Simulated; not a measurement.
# Ba2SrIrO6: a trial structure relaxed

Aim: relax Ba2SrIrO6 from this start, structure listed in a database for this formula (Fm-3m, No. 225), and see where it ends.

Method: DFT PBE, scalar-relativistic, plane waves, PAW.

### 1 Starting point

Symmetry: Fm-3m, No. 225, cubic system. The conventional cell has a = 8.673 Å, b = 8.673 Å, c = 8.673 Å, α = 90.00°, β = 90.00°, γ = 90.00°. Ba (site symmetry -43m) has 12 O at 3.07 Å in its first shell of neighbours. Sr (site symmetry m-3m) is surrounded by 6 O at 2.39 Å. Ir (site symmetry m-3m) has 6 O at 1.95 Å in its first shell of neighbours. Around O (site symmetry 4mm) lie 1 Ir at 1.95 Å and 1 Sr at 2.39 Å.

Coordinates:

```cif
data_structure
_symmetry_space_group_name_H-M 'P 1'
_symmetry_Int_Tables_number 1
_cell_length_a 6.1330
_cell_length_b 6.1330
_cell_length_c 6.1330
_cell_angle_alpha 60.000
_cell_angle_beta 60.000
_cell_angle_gamma 60.000
_cell_volume 163.12
loop_
_atom_site_label
_atom_site_type_symbol
_atom_site_fract_x
_atom_site_fract_y
_atom_site_fract_z
_atom_site_occupancy
Ba1 Ba 0.75000 0.75000 0.75000 1
Ba2 Ba 0.25000 0.25000 0.25000 1
Sr1 Sr 0.00000 0.00000 0.00000 1
Ir1 Ir 0.50000 0.50000 0.50000 1
O1 O 0.72477 0.27522 0.27522 1
O2 O 0.72477 0.27522 0.72477 1
O3 O 0.27522 0.27522 0.72477 1
O4 O 0.72477 0.72477 0.27522 1
O5 O 0.27522 0.72477 0.27522 1
O6 O 0.27522 0.72477 0.72477 1
```

### 2 Probe: one point at the start

input.yaml

```yaml
crystal:
  lattice:
    - [0.0, 4.336708, 4.336708]
    - [4.336708, 0.0, 4.336708]
    - [4.336708, 4.336708, 0.0]
  atoms:
    - { symbol: Ba, position: [0.75, 0.75, 0.75] }
    - { symbol: Ba, position: [0.25, 0.25, 0.25] }
    - { symbol: Sr, position: [0.0, 0.0, 0.0] }
    - { symbol: Ir, position: [0.5, 0.5, 0.5], spin: 1.0 }
    - { symbol: O, position: [0.724775, 0.275225, 0.275225] }
    - { symbol: O, position: [0.724775, 0.275225, 0.724775] }
    - { symbol: O, position: [0.275225, 0.275225, 0.724775] }
    - { symbol: O, position: [0.724775, 0.724775, 0.275225] }
    - { symbol: O, position: [0.275225, 0.724775, 0.275225] }
    - { symbol: O, position: [0.275225, 0.724775, 0.724775] }
basis:
  ecutwfc: 420
kpoints:
  mp_grid: { grid: [4, 4, 4] }
hamiltonian:
  xc: pbe
scf:
  occupations: { method: gaussian, width: 0.1 }
  lower_state_search: "off"
output:
  forces: true
  stress: true
  eigenvalues: true
  populations: true
magnetization:
  spin_polarized: true
```

The run is started by

```console
$ dft run input.yaml --threads 1 --pin off --max-ram 2560MiB --backend cpu --events-out ev --progress --plain --runs-dir out
```

Output, cut to the lines that bear on the results:

```text
Warning: RAYON_NUM_THREADS=1 ignored (pool sized by the plan → 1); use --threads N
[...]
Pseudopotentials: kind: paw
Pseudopotential: Ba, paw, valence charge 10, recommended cutoff 420 eV (normal), Ba.paw
Pseudopotential: Sr, paw, valence charge 10, recommended cutoff 420 eV (normal), Sr.paw
Pseudopotential: Ir, paw, valence charge 17, recommended cutoff 420 eV (normal), Ir.paw
Pseudopotential: O, paw, valence charge 6, recommended cutoff 420 eV (normal), O.paw
Functional definition: PBE
[...]
Crystal: 10 atoms, lattice volume = 163.121 Å³
Basis set: ecut = 420 eV, 3143 PW (Γ), exchange–correlation on 90×90×90 points (8 copies of the dense FFT grid, shifted against one another)
[...]
  atom   7  O      0.00000000     0.00000000     0.18318655
  atom   8  O      0.00000000    -0.00000000    -0.18318655
[...]
--- Stress (GPa, compression-positive) ---
       -1.677347      -0.000000      -0.000000
        0.000000      -1.677347       0.000000
        0.000000      -0.000000      -1.677347
  P = ⅓ Tr σ = -1.6773 GPa (-16.773 kbar)
--- Band table (eV; the first three rows and the last of 16) ---
[...]
--- Löwdin populations: 10 sites ---
  site symbol       q [e]    m [muB]
     0     Ba      8.2660     0.0234
     1     Ba      8.2660     0.0234
     2     Sr      8.2847    -0.0025
     3     Ir     15.1344     1.4349
     4      O      6.9991     0.2233
     5      O      6.9991     0.2233
     6      O      6.9991     0.2233
     7      O      6.9991     0.2233
     8      O      6.9991     0.2233
     9      O      6.9991     0.2233
  spilling = 0.012700 (of n_electrons = 83.000000)
```

It took 18 s on 1 thread of Arm Neoverse V1, shared host; peak memory 0.54 GiB.

Site by site:

| atom | moment in the atom's sphere (μB) | Löwdin electrons |
| --- | --- | --- |
| Ba1 | 0.02 | 8.27 |
| Ba2 | 0.02 | 8.27 |
| Sr3 | 0.00 | 8.28 |
| Ir4 | 1.11 | 15.13 |
| O5 | 0.16 | 7.00 |
| O6 | 0.16 | 7.00 |
| O7 | 0.16 | 7.00 |
| O8 | 0.16 | 7.00 |
| O9 | 0.16 | 7.00 |
| O10 | 0.16 | 7.00 |

The Löwdin counts miss 1.05 of the 83 electrons, which the atomic orbitals do not span, so they are no charges.

Read-out: pressure -1.7 GPa, largest force 0.18 eV/Å, gap on this mesh none (metal). By this gap the next run takes a mesh of 8×8×8.

### 3 Full relaxation

input.yaml

```yaml
crystal:
  lattice:
    - [0.0, 4.336708, 4.336708]
    - [4.336708, 0.0, 4.336708]
    - [4.336708, 4.336708, 0.0]
  atoms:
    - { symbol: Ba, position: [0.75, 0.75, 0.75] }
    - { symbol: Ba, position: [0.25, 0.25, 0.25] }
    - { symbol: Sr, position: [0.0, 0.0, 0.0] }
    - { symbol: Ir, position: [0.5, 0.5, 0.5], spin: 1.23 }
    - { symbol: O, position: [0.724775, 0.275225, 0.275225], spin: 0.18 }
    - { symbol: O, position: [0.724775, 0.275225, 0.724775], spin: 0.18 }
    - { symbol: O, position: [0.275225, 0.275225, 0.724775], spin: 0.18 }
    - { symbol: O, position: [0.724775, 0.724775, 0.275225], spin: 0.18 }
    - { symbol: O, position: [0.275225, 0.724775, 0.275225], spin: 0.18 }
    - { symbol: O, position: [0.275225, 0.724775, 0.724775], spin: 0.18 }
basis:
  ecutwfc: 420
kpoints:
  mp_grid: { grid: [8, 8, 8] }
hamiltonian:
  xc: pbe
scf:
  occupations: { method: gaussian, width: 0.1 }
output:
  forces: true
  stress: true
  eigenvalues: true
  populations: true
magnetization:
  spin_polarized: true
relax:
  adjacent_minimum: "off"
  f_tol: 0.01
  max_steps: 80
  cell: { stress_tol: 0.05 }
```

The run is started by

```console
$ dft run input.yaml --threads 1 --pin off --max-ram 2560MiB --backend cpu --events-out ev --progress --plain --runs-dir out
```

Output:

```text
Warning: RAYON_NUM_THREADS=1 ignored (pool sized by the plan → 1); use --threads N
Engine: dft, aarch64-unknown-linux-gnu
[... 6 set-up lines as earlier in the session ...]
  parameter kappa = 0.804
  parameter beta = 0.06672455060314922
  exchange = pbe_x(kappa = kappa, mu = beta*pi^2/3)
  correlation = pbe_c(beta = beta)
Crystal: 10 atoms, lattice volume = 163.121 Å³
Basis set: ecut = 420 eV, 3143 PW (Γ), exchange–correlation on 90×90×90 points (8 copies of the dense FFT grid, shifted against one another)
Bands: 53, of which v1, the nominal top of the filled ones, is band 42 counted from 1 (41 counted from 0)
Symmetry: 48 space group operations
Space group: Fm-3m (ITA 225), of the structure as read, at distance tolerance 5.5e-5 Å
Magnetic group: BNS 225.116 (UNI 1618), of the structure as read, at distance tolerance 5.5e-5 Å
k-points: 29 of 512
Non-local potential: Ba, projectors of the file, l = 0: 3, l = 1: 2, l = 2: 2, l = 3: 2
Non-local potential: Sr, projectors of the file, l = 0: 3, l = 1: 2, l = 2: 2
Non-local potential: Ir, projectors of the file, l = 0: 3, l = 1: 2, l = 2: 2, l = 3: 1
Non-local potential: O, projectors of the file, l = 0: 2, l = 1: 2, l = 2: 1
PAW form: soft (Blöchl's): semilocal exchange-correlation on the pseudo side does not see the compensation charge
PAW one-centre angular grid: Ba, 194 points (default); XC on 64 Gauss nodes
PAW one-centre angular grid: Sr, 110 points (default); XC on 64 Gauss nodes
PAW one-centre angular grid: Ir, 590 points (default); XC on 64 Gauss nodes
PAW one-centre angular grid: O, 110 points (default); XC on 64 Gauss nodes
Initial density: superposition of atomic densities (chi_scale 0.1, normalization cell, long waves kept (reshape's long-wave potential 0.02 eV rms))
Starting moments: Σ|m| = 2.31 μB on 7 of 10 sites
Initial wavefunctions: pseudopotential atomic-orbital guess
Functional: x = pbe(κ = 0.804, μ = 0.2195149727645171), c = pbe(β = 0.06672455060314922)
SCF iter   1: F=—  HF=-30792.126126 eV  |F-HF|=—  |Δ(HF+E_count)|=         —  Δρ=6.62e-2 (↑6.62e-2 ↓5.76e-2)  dr2=7.14e1  dr2_m=1.13e-1  M=1.639 μB ∫|m|=1.698 μB  β_m=0.30  ethr=3.10e-3  ⟨swp⟩=14.4  Hψ=18341  notcnv=0
Mixer restart at iter 1: flushing history
preconditioner: auto → Kerker (q_TF=auto, 2.438 Å⁻¹)  [metal: Δε(μ)=0.016 eV  Ē_g=11.935 eV  σ=0.100 eV  W_gap=0.09  n_scr=50 (ndim 8)  ℏωp=24.2 eV  f_vac=0.000  D(μ)=4.82/eV (n_scr^D=26)]
spin=Collinear: Kerker preconditioning applied to the charge; magnetization (m = ρ↑ − ρ↓) channel mixes plain (no charge-response kernel on spin).
SCF iter   2: F=—  HF=-30788.320970 eV  |F-HF|=—  |Δ(HF+E_count)|=    3.81e0  Δρ=3.85e-2 (↑3.85e-2 ↓3.32e-2)  dr2=2.93e1  dr2_m=5.90e-2  M=1.607 μB ∫|m|=1.634 μB  β_m=0.52  ethr=3.10e-3  ⟨swp⟩=4.4  Hψ=7318  notcnv=0  defer=158
SCF iter   3: F=—  HF=-30788.118273 eV  |F-HF|=—  |Δ(HF+E_count)|=   2.03e-1  Δρ=1.43e-2 (↑1.43e-2 ↓1.19e-2)  dr2=1.99e0  dr2_m=2.32e-2  M=1.897 μB ∫|m|=1.917 μB  β_m=0.69  ethr=3.10e-3  ⟨swp⟩=7.9  Hψ=14340  notcnv=0  defer=205
SCF iter   4: F=—  HF=-30788.865998 eV  |F-HF|=—  |Δ(HF+E_count)|=   7.48e-1  Δρ=6.96e-3 (↑6.96e-3 ↓3.80e-3)  dr2=1.38e-1  dr2_m=2.13e-2  M=2.358 μB ∫|m|=2.389 μB  β_m=0.83  ethr=2.40e-3  ⟨swp⟩=4.8  Hψ=5935  notcnv=0  defer=220
SCF iter   5: F=—  HF=-30789.003606 eV  |F-HF|=—  |Δ(HF+E_count)|=         —  Δρ=5.79e-3 (↑5.79e-3 ↓4.42e-3)  dr2=2.14e-2  dr2_m=3.52e-2  M=2.807 μB ∫|m|=2.853 μB  β_m=0.83  ethr=1.66e-4  ⟨swp⟩=3.0  Hψ=6173  notcnv=0  defer=225
Mixer restart at iter 5: flushing history
SCF iter   6: F=—  HF=-30789.004593 eV  |F-HF|=—  |Δ(HF+E_count)|=   9.88e-4  Δρ=2.00e-3 (↑1.80e-3 ↓2.00e-3)  dr2=5.28e-3  dr2_m=4.61e-3  M=2.864 μB ∫|m|=2.922 μB  β_m=0.92  ethr=2.58e-5  ⟨swp⟩=2.2  Hψ=4909  notcnv=0  defer=216
SCF iter   7: F=—  HF=-30789.005669 eV  |F-HF|=—  |Δ(HF+E_count)|=   1.08e-3  Δρ=4.37e-4 (↑4.37e-4 ↓4.01e-4)  dr2=1.78e-3  dr2_m=2.99e-5  M=2.892 μB ∫|m|=2.956 μB  β_m=0.93  ethr=6.36e-6  ⟨swp⟩=2.0  Hψ=4621  notcnv=0  defer=218
SCF iter   8: F=—  HF=-30789.005555 eV  |F-HF|=—  |Δ(HF+E_count)|=   1.15e-4  Δρ=2.25e-4 (↑2.25e-4 ↓2.13e-4)  dr2=4.85e-4  dr2_m=3.78e-6  M=2.895 μB ∫|m|=2.960 μB  β_m=0.96  ethr=2.14e-6  ⟨swp⟩=2.0  Hψ=5224  notcnv=0  defer=222
SCF iter   9: F=—  HF=-30789.005597 eV  |F-HF|=—  |Δ(HF+E_count)|=   4.27e-5  Δρ=8.80e-5 (↑6.56e-5 ↓8.80e-5)  dr2=8.86e-5  dr2_m=1.98e-6  M=2.894 μB ∫|m|=2.960 μB  β_m=0.98  ethr=5.85e-7  ⟨swp⟩=2.0  Hψ=4261  notcnv=0  defer=219
SCF iter  10: F=—  HF=-30789.005651 eV  |F-HF|=—  |Δ(HF+E_count)|=   5.42e-5  Δρ=3.98e-5 (↑2.56e-5 ↓3.98e-5)  dr2=1.28e-5  dr2_m=3.66e-7  M=2.894 μB ∫|m|=2.960 μB  β_m=0.99  ethr=1.07e-7  ⟨swp⟩=2.0  Hψ=4748  notcnv=0  defer=219
SCF iter  11: F=—  HF=-30789.005653 eV  |F-HF|=—  |Δ(HF+E_count)|=   1.63e-6  Δρ=1.20e-5 (↑8.15e-6 ↓1.20e-5)  dr2=7.08e-7  dr2_m=5.48e-8  M=2.895 μB ∫|m|=2.960 μB  β_m=1.00  ethr=1.54e-8  ⟨swp⟩=2.0  Hψ=5106  notcnv=0  defer=219
SCF iter  12: F=—  HF=-30789.005653 eV  |F-HF|=—  |Δ(HF+E_count)|=   2.62e-7  Δρ=3.55e-6 (↑2.63e-6 ↓3.55e-6)  dr2=4.93e-8  dr2_m=4.09e-9  M=2.895 μB ∫|m|=2.960 μB  β_m=1.00  ethr=8.53e-10  ⟨swp⟩=2.0  Hψ=5105  notcnv=0  defer=219
iter 13 did not close the SCF: its close was put off until two iterations running show no level that it waits for move by more than its bar (scf_convergence_deferred on its scf_iter line)
SCF iter  13: F=-30789.005653 eV  HF=-30789.005653 eV  |F-HF|=2.91e-10  |Δ(HF+E_count)|=   4.62e-8  Δρ=5.91e-7 (↑5.12e-7 ↓5.91e-7)  dr2=2.30e-9  dr2_m=1.54e-10  M=2.895 μB ∫|m|=2.960 μB  β_m=1.00  ethr=5.94e-11  ⟨swp⟩=13.8  Hψ=17959  notcnv=0
iter 14 did not close the SCF: its close was put off until two iterations running show no level that it waits for move by more than its bar (scf_convergence_deferred on its scf_iter line)
SCF iter  14: F=-30789.005653 eV  HF=-30789.005653 eV  |F-HF|=6.18e-11  |Δ(HF+E_count)|=   1.46e-9  Δρ=1.14e-7 (↑1.02e-7 ↓1.14e-7)  dr2=1.00e-10  dr2_m=2.00e-12  M=2.895 μB ∫|m|=2.960 μB  β_m=1.00  ethr=2.77e-12  ⟨swp⟩=1.0  Hψ=7794  notcnv=0
SCF iter  15: F=-30789.005653 eV  HF=-30789.005653 eV  |F-HF|=5.82e-11  |Δ(HF+E_count)|=  1.16e-10  Δρ=9.24e-8 (↑4.47e-8 ↓9.24e-8)  dr2=5.50e-11  dr2_m=2.09e-12  M=2.895 μB ∫|m|=2.960 μB  ethr=1.00e-12  ⟨swp⟩=1.0  Hψ=6384  notcnv=0
SCF 1 converged in 15 iterations: F = -30789.005653 eV  dr2 = 5.50e-11
relax step   1: F+E_penalty+E_count = -30789.00565338 eV  Δ(F+E_penalty+E_count) = +0.000e0 eV  max|allowed force component| = 1.821e-1 eV/Å  Δτ_max = 0.0000 Å  P = -1.666 GPa  Ω = 163.121 Å³  (15 SCF iters, dr2 threshold 1.00e-7 eV, accepted)
[... from here on, the SCF cycles and remarks between the steps are left out ...]
relax step   2: F+E_penalty+E_count = -30789.02324905 eV  Δ(F+E_penalty+E_count) = -1.760e-2 eV  max|allowed force component| = 9.693e-2 eV/Å  Δτ_max = 0.0033 Å  P = +0.638 GPa  Ω = 159.806 Å³  energy of the carried Pulay correction = +9.316e-3 eV  (10 SCF iters, dr2 threshold 1.00e-6 eV, accepted)
relax step   3: F+E_penalty+E_count = -30789.02368946 eV  Δ(F+E_penalty+E_count) = -4.404e-4 eV  max|allowed force component| = 1.753e-2 eV/Å  Δτ_max = 0.0047 Å  P = -0.030 GPa  Ω = 161.008 Å³  energy of the carried Pulay correction = +5.916e-3 eV  (7 SCF iters, dr2 threshold 1.00e-6 eV, accepted)
relax step   4: F+E_penalty+E_count = -30789.02370591 eV  Δ(F+E_penalty+E_count) = -1.645e-5 eV  max|allowed force component| = 1.487e-3 eV/Å  Δτ_max = 0.0005 Å  P = -0.005 GPa  Ω = 161.013 Å³  energy of the carried Pulay correction = +5.903e-3 eV  (7 SCF iters, dr2 threshold 1.92e-8 eV, accepted)
relax step   5: F+E_penalty+E_count = -30789.01839644 eV  Δ(F+E_penalty+E_count) = +5.309e-3 eV  max|allowed force component| = 1.302e-3 eV/Å  Δτ_max = 0.0000 Å  P = -0.066 GPa  Ω = 161.013 Å³  stress off target by 6.55e-2 GPa  SCF on the basis re-selected at this cell (its energy is not comparable with the rows above)  (9 SCF iters)
relax step   6: F+E_penalty+E_count = -30789.01867974 eV  Δ(F+E_penalty+E_count) = -2.833e-4 eV  max|allowed force component| = 1.009e-4 eV/Å  Δτ_max = 0.0001 Å  P = -0.002 GPa  Ω = 160.919 Å³  energy of the carried Pulay correction = +2.639e-4 eV  (8 SCF iters, dr2 threshold 1.07e-8 eV, accepted)
relax step   7: F+E_penalty+E_count = -30789.01846639 eV  Δ(F+E_penalty+E_count) = +2.134e-4 eV  max|allowed force component| = 1.235e-4 eV/Å  Δτ_max = 0.0000 Å  P = -0.004 GPa  Ω = 160.919 Å³  stress off target by 3.56e-3 GPa  SCF on the basis re-selected at this cell (its energy is not comparable with the rows above)  (6 SCF iters)
basis re-selected at this cell: Δ(F+E_penalty+E_count) = +2.134e-4 eV, ΔP = -0.001 GPa vs the last step (what re-selecting the basis moved, of the pressure what is left beyond the Pulay correction that the steps carried, after the strain that the cell walked since its last selection, with what the two solves' SCF thresholds leave and, on support functions, any second-order correction that the steps lacked; it is no measure of the basis error at this ecutwfc). This SCF's stress stands 3.56e-3 GPa from its target on what of the cell is left free (relax.cell.stress_tol is 5.00e-2 GPa) and its largest allowed force component is 1.23e-4 eV/Å (relax.f_tol is 1.00e-2 eV/Å): within both
SCF converged after 6 iterations
Magnetization: 2.8786 μB (42.9393 up, 40.0607 down)
Absolute magnetization: 2.9450 μB (∫|ρ↑−ρ↓|, with the PAW one-centre terms)
Spin contamination: 0.0056 ħ² per cell (⟨S²⟩ above its minimum at these occupations)
Per-site moments (μB) at R_I (Å): [(0.01960328118130023, 1.262469594362794), (0.01960328118130021, 1.2624695943627942), (0.0011531624348269333, 0.9809476190957944), (1.1018818779546353, 0.7998560994946001), (0.15919295628512045, 0.7998560994946012), (0.15919295628512029, 0.7998560994946001), (0.1591929562851204, 0.7998560994946012), (0.1591929562851203, 0.7998560994946001), (0.15919295628512053, 0.7998560994946012), (0.15919295628512037, 0.7998560994946006)]
Free energy (F): -30789.018466 eV
Harris-Foulkes:  -30789.018466 eV  (|F-HF|=7.28e-12)
Internal energy: -30789.008519 eV  (E = F + TS)
E sigma→0 (E₀):  -30789.013492 eV
Entropy (-TS):   -0.009948 eV (-0.995 meV/atom)
Fermi energy:    9.681773 eV
--- Per-component energies (eV) ---
  E_band       = -419.769808
  E_kinetic    = 2250.190925
  E_local      = -5836.388679  (includes V_loc(G=0)·N_el)
  E_nonlocal   = 675.596281
  E_hartree    = 2172.549058
  E_xc         = -1222.207515
  E_vxc        = -1300.805675  (∫ρ·V_xc dr)
  E_paw        = -23314.480407  (= ΣΔE_a)
  E_vpaw       = -553.475381  (= ΣTr[D̂ρ^β])
  E_aug_tail   = 0.014547  (compensation charges beyond the density's cutoff)
  E_ewald      = -5514.282729
  E_smearing   = -0.009948  (= −TS)
  E_closure    = -0.000000  (closes the sum)
  Σ components = -30789.018466   (vs F -30789.018466, Δ=0.00e0)
--- Forces (eV/Å), atoms counted from 1 ---
  atom   1  Ba    -0.00000000     0.00000000     0.00000000
  atom   2  Ba    -0.00000000    -0.00000000    -0.00000000
  atom   3  Sr    -0.00000000     0.00000000     0.00000000
  atom   4  Ir     0.00000000     0.00000000    -0.00000000
  atom   5  O     -0.00012348     0.00000000     0.00000000
  atom   6  O     -0.00000000     0.00012348    -0.00000000
  atom   7  O     -0.00000000    -0.00000000    -0.00012348
  atom   8  O      0.00000000     0.00000000     0.00012348
  atom   9  O      0.00000000    -0.00012348     0.00000000
  atom  10  O      0.00012348    -0.00000000    -0.00000000
  max |Σ_I F_I| component: 3.47e-18 eV/Å
--- Stress (GPa, compression-positive) ---
       -0.003561      -0.000000      -0.000000
       -0.000000      -0.003561      -0.000000
       -0.000000       0.000000      -0.003561
  P = ⅓ Tr σ = -0.0036 GPa (-0.036 kbar)
--- Band table (eV; the first three rows and the last of 58) ---
  k-point 0 ↑: bands = ["-84.9976", "-41.8590", "-41.8590", "-41.8590", "-22.8812", "-17.0094", "-16.9287", "-8.4357", "-7.8091", "-7.8091", "-7.7860", "-7.7860", "-7.7860", "-4.6814", "-4.6814", "-4.6814", "-2.4578", "-2.4578", "-2.4578", "-2.0644", "-2.0644", "-2.0644", "3.4091", "3.4091", "4.0151", "4.0151", "4.0151", "4.1415", "6.6586", "6.6586", "6.6586", "7.5765", "7.5765", "7.5765", "8.1187", "8.1187", "8.1187", "8.5169", "8.5169", "8.5169", "9.1757", "9.1757", "9.1757", "12.9761", "12.9761", "13.6747", "13.6747", "13.8360", "14.5499", "14.5499", "14.5499", "15.0292", "15.0292"]
[... 3 lines left out ...]
--- Relaxed structure (5 steps of the walk, 5 accepted, 2 SCFs on fresh bases) ---
  F+E_penalty+E_count = -30789.01846639 eV   max|allowed force component| = 1.235e-4 eV/Å   (the final SCF, on the basis selected at the relaxed cell)
  cell:  # Å, volume = 160.9186 Å³
    - [7.149443883656624e-34, 4.317099923855505, 4.317099923855505]
    - [4.317099923855505, 1.2738430082238896e-35, 4.317099923855505]
    - [4.317099923855505, 4.317099923855505, -3.2960687837793352e-34]
  atoms:
    - { symbol: Ba, position: [0.7499999999999998, 0.75, 0.7500000000000001] }
    - { symbol: Ba, position: [0.25, 0.25, 0.25] }
    - { symbol: Sr, position: [1.0218987259539911e-19, -4.593856657958297e-20, -3.343827635384588e-20] }
    - { symbol: Ir, position: [0.5, 0.5, 0.5] }
    - { symbol: O, position: [0.7245772768623067, 0.2754227231376933, 0.27542272313769334] }
    - { symbol: O, position: [0.7245772768623064, 0.27542272313769356, 0.7245772768623064] }
    - { symbol: O, position: [0.2754227231376933, 0.2754227231376933, 0.7245772768623067] }
    - { symbol: O, position: [0.7245772768623064, 0.7245772768623064, 0.27542272313769356] }
    - { symbol: O, position: [0.2754227231376933, 0.7245772768623067, 0.27542272313769334] }
    - { symbol: O, position: [0.27542272313769345, 0.7245772768623066, 0.7245772768623064] }
--- Löwdin populations: 10 sites ---
  site symbol       q [e]    m [muB]
     0     Ba      8.2645     0.0239
     1     Ba      8.2645     0.0239
     2     Sr      8.2849    -0.0024
     3     Ir     15.1238     1.4286
     4      O      7.0005     0.2215
     5      O      7.0005     0.2215
     6      O      7.0005     0.2215
     7      O      7.0005     0.2215
     8      O      7.0005     0.2215
     9      O      7.0005     0.2215
  spilling = 0.012765 (of n_electrons = 83.000000)
```

Run time: 5 min. Hardware: 1 thread of Arm Neoverse V1, shared host; peak memory 0.74 GiB.

Step by step:

| step | energy from step 1 (eV/cell) | largest force component (eV/Å) | pressure (GPa) | volume (Å³) |
| --- | --- | --- | --- | --- |
| 1 | 0.0000 | 0.1821 | -1.67 | 163.12 |
| 2 | -0.0176 | 0.0969 | 0.64 | 159.81 |
| 3 | -0.0180 | 0.0175 | -0.03 | 161.01 |
| 4 | -0.0181 | 0.0015 | -0.01 | 161.01 |
| 5 | -0.0127 | 0.0013 | -0.07 | 161.01 |
| 6 | -0.0130 | 0.0001 | 0.00 | 160.92 |
| 7 | -0.0128 | 0.0001 | 0.00 | 160.92 |

Step 1 is the start. Steps 5, 7 each repeat the geometry before them on a plane-wave basis chosen anew, so the energy can jump there without any move.

Lengths and angles in the start's conventional setting:

|  | before | after | change |
| --- | --- | --- | --- |
| a (Å) | 8.673 | 8.634 | -0.5 % |
| b (Å) | 8.673 | 8.634 | -0.5 % |
| c (Å) | 8.673 | 8.634 | -0.5 % |
| volume (Å³/atom) | 16.31 | 16.09 | -1.4 % |
| shortest distance (Å) | 1.950 | 1.939 | -0.5 % |
| space group (0.01 Å) | Fm-3m | Fm-3m | same |

Forces and stress were held to the start's 48 operations: a distortion of lower symmetry was not tested.

Per atom:

| atom | moment in the atom's sphere (μB) | Löwdin electrons |
| --- | --- | --- |
| Ba1 | 0.02 | 8.26 |
| Ba2 | 0.02 | 8.26 |
| Sr3 | 0.00 | 8.29 |
| Ir4 | 1.10 | 15.12 |
| O5 | 0.16 | 7.00 |
| O6 | 0.16 | 7.00 |
| O7 | 0.16 | 7.00 |
| O8 | 0.16 | 7.00 |
| O9 | 0.16 | 7.00 |
| O10 | 0.16 | 7.00 |

The Löwdin counts miss 1.06 of the 83 electrons, which the atomic orbitals do not span, so they are no charges.

[end of part 1 of 2]
